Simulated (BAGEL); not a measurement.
# HI (hydrogen iodide), step by step

Wanted: a structure relaxation (HF/ANO-RCC-VDZP), then a single-point energy (RI-MP2/ANO-RCC-VDZP) of HI (hydrogen iodide). 

The results are computed with BAGEL 1.2.2.

4 further runs of the same task are left out: 2 that didn't finish, 2 set aside as unsound or not needed.

**Experimental background.**

From Huber and Herzberg, Constants of Diatomic Molecules, for the gas: bond length 1.60916 Å.

The runs below are set against these values where they give the same quantity.

## 1. Starting point

HI: 2 atoms, total charge 0, spin state singlet. SMILES: `I`. All atoms were displaced at random from a relaxed shape. The run starts from this shape.

Bond lengths: I1–H2 1.618 Å.

## 2. A structure relaxation at HF/ANO-RCC-VDZP (DKH2, density fitting with AutoAux) (run 1)

The input, calc.json:

```json
{ "bagel" : [

{
  "title" : "molecule",
  "basis" : "ano-rcc-vdzp.json",
  "df_basis" : "ano-rcc-vdzp-autoaux.json",
  "angstrom" : false,
  "dkh" : true,
  "geometry" : [
    { "atom" : "I", "xyz" : [    -1.31200661,     0.45454527,    -0.66696183 ] },
    { "atom" : "H", "xyz" : [     1.26389041,    -0.46191521,     0.70094855 ] }
  ]
},

{
  "title" : "optimize",
  "opttype" : "energy",
  "maxiter" : 40,
  "method" : [
    { "title" : "hf", "charge" : 0 }
  ]
}

]}
```

The basis set ANO-RCC-VDZP is read from a file made from the Basis Set Exchange's data (not shown).

Started as:

```console
$ BAGEL_NUM_THREADS=1 BAGEL calc.json > calc.out
```

The program printed:

```text
* using 1 threads per process

  ===============================================================
  ===============================================================

  *** Geometry ***

  { "atom" : "I", "xyz" : [     -1.312007,      0.454545,     -0.666962 ] },
  { "atom" : "H", "xyz" : [      1.263890,     -0.461915,      0.700949 ] },

  Number of auxiliary basis functions:      581

  Since a DF basis is specified, we compute 2- and 3-index integrals:
    o Being stored without compression. Storage requirement is 0.011 GB

  Number of basis functions:       48
  Number of electrons      :       54

    * METHOD: MOLECULE                             0.42

    o Connectivitiy analysis
       bond:       0     1     bond length    3.0572 bohr
      Nonredundant internal coordinate generated (dim = 1)
    * Use approximate Hessian for optimization

  *** RHF ***

  === Nuclear Repulsion ===
    17.3362615980

      * DIIS with orbital gradients will be used.

  === RHF iteration (ano-rcc-vdzp.json) ===
      0      -7111.38604483          0.01654855           0.05
      1      -7111.43596705          0.00637175           0.05
      2      -7111.44310768          0.00107143           0.06
      3      -7111.44346360          0.00042346           0.05
      4      -7111.44351128          0.00011642           0.06
      5      -7111.44351783          0.00001654           0.06
      6      -7111.44351797          0.00000198           0.06
      7      -7111.44351797          0.00000047           0.05
      8      -7111.44351797          0.00000009           0.06
      9      -7111.44351797          0.00000002           0.05
     10      -7111.44351797          0.00000000           0.05
    * SCF iteration converged.

    * Permanent dipole moment:
           (   -0.211583,     0.075278,    -0.112360) a.u.

  * Nuclear energy gradient

    o Atom   0
        x         -0.0068475684
        y          0.0024362490
        z         -0.0036363483
    o Atom   1
        x          0.0068475692
        y         -0.0024362490
        z          0.0036363492
  * Gradient computed with                              3.26

  === Convergence status ===

                         Maximum     Tolerance   Converged?
  * Gradient            0.006848      0.000010           No
  * Displacement        0.005128      0.000040           No
  * Energy change   -7111.443518      0.000001           No

  *** Geometry optimization started ***
     iter         energy               grad rms       time

      1      -7111.44351797          0.00469210        4.50
      2      -7111.44360106          0.00318394        4.22
      3      -7111.44366940          0.00014564        4.21
      4      -7111.44366953          0.00000426        4.09

  *** Geometry ***

  { "atom" : "I", "xyz" : [     -1.311433,      0.454341,     -0.666657 ] },
  { "atom" : "H", "xyz" : [      1.233509,     -0.451106,      0.684815 ] },

    * METHOD: OPTIMIZE                            17.03

  ===============================================================
```

It took 18 s on 1 thread of Arm Neoverse V1, shared host; peak memory 0.2 GiB.

Step by step:

```tsv
step	energy from the first frame kept (eV)	largest force (eV/Å)
0	0.0000	0.4179
1	-0.0023	0.2836
2	-0.0041	0.0130
3	-0.0041	0.0004
```

After the run. Bond lengths: I1–H2 1.598 Å.

## 3. The energy at RI-MP2/ANO-RCC-VDZP (DKH2, density fitting with AutoAux) (run 2)

The input, job.json:

```json
{ "bagel" : [

{
  "title" : "molecule",
  "basis" : "ano-rcc-vdzp.json",
  "df_basis" : "ano-rcc-vdzp-autoaux.json",
  "dkh" : true,
  "geometry" : [
    { "atom" : "I", "xyz" : [ -1.31143214,  0.45434118, -0.66665758 ] },
    { "atom" : "H", "xyz" : [  1.23350928, -0.45110597,  0.68481407 ] }
  ]
},
{
  "title" : "hf"
},
{
  "title" : "mp2",
  "ncore" : 18
}

]}
```

The basis set ANO-RCC-VDZP is read from a file made from the Basis Set Exchange's data (not shown).

Started as:

```console
$ BAGEL_NUM_THREADS=1 BAGEL job.json > job.out
```

The program printed:

```text
* using 1 threads per process

  ===============================================================
  ===============================================================

  *** Geometry ***

  { "atom" : "I", "xyz" : [     -1.311432,      0.454341,     -0.666658 ] },
  { "atom" : "H", "xyz" : [      1.233509,     -0.451106,      0.684814 ] },

  Number of auxiliary basis functions:      581

  Since a DF basis is specified, we compute 2- and 3-index integrals:
    o Being stored without compression. Storage requirement is 0.011 GB

  Number of basis functions:       48
  Number of electrons      :       54

    * METHOD: MOLECULE                             0.42

  *** RHF ***

  === Nuclear Repulsion ===
    17.5471323446

      * DIIS with orbital gradients will be used.

  === RHF iteration (ano-rcc-vdzp.json) ===
      0      -7111.38686002          0.01651734           0.05
      1      -7111.43631377          0.00630281           0.05
      2      -7111.44326791          0.00105384           0.05
      3      -7111.44361765          0.00041426           0.05
      4      -7111.44366305          0.00011577           0.05
      5      -7111.44366940          0.00001638           0.05
      6      -7111.44366953          0.00000199           0.05
      7      -7111.44366954          0.00000046           0.05
      8      -7111.44366954          0.00000008           0.05
      9      -7111.44366954          0.00000002           0.05
     10      -7111.44366954          0.00000000           0.05
    * SCF iteration converged.

    * Permanent dipole moment:
           (   -0.211114,     0.075111,    -0.112111) a.u.

    * METHOD: HF                                   1.21

  *** RHF ***

  === Nuclear Repulsion ===
    17.5471323446

      * DIIS with orbital gradients will be used.

  === RHF iteration (ano-rcc-vdzp.json) ===
      0      -7111.44366954          0.00000000           0.05
    * SCF iteration converged.

    * Permanent dipole moment:
           (   -0.211114,     0.075111,    -0.112111) a.u.

  === DF-MP2 calculation ===

    * freezing 18 orbitals
    * 3-index integral transformation done
    * assembly done

      MP2 correlation energy:   -0.4603266420      0.01

      MP2 total energy:       -7111.9039961791

    * METHOD: MP2                                  0.23

  ===============================================================
```

Run time: 2 s. Hardware: 1 thread of Arm Neoverse V1, shared host; peak memory 0.088 GiB.

## 4. Results

| quantity | value |
| --- | --- |
| run 1, HF/ANO-RCC-VDZP: total energy at the end | -7111.44367 Eh |
| run 1, HF/ANO-RCC-VDZP: bond length | 1.598 Å |
| run 2, RI-MP2/ANO-RCC-VDZP: total energy | -7111.90400 Eh |
| run 2, RI-MP2/ANO-RCC-VDZP: correlation energy (18 core orbitals frozen) | -460.3 mEh |

What this shows: The optimisation (run 1, HF/ANO-RCC-VDZP) took 4 steps and changed the energy by -0.004 eV. At HF/ANO-RCC-VDZP: Experiment gives 1.609 Å for the bond length (Huber and Herzberg, Constants of Diatomic Molecules), so the computed value is 0.011 Å (0.7 %) too low.
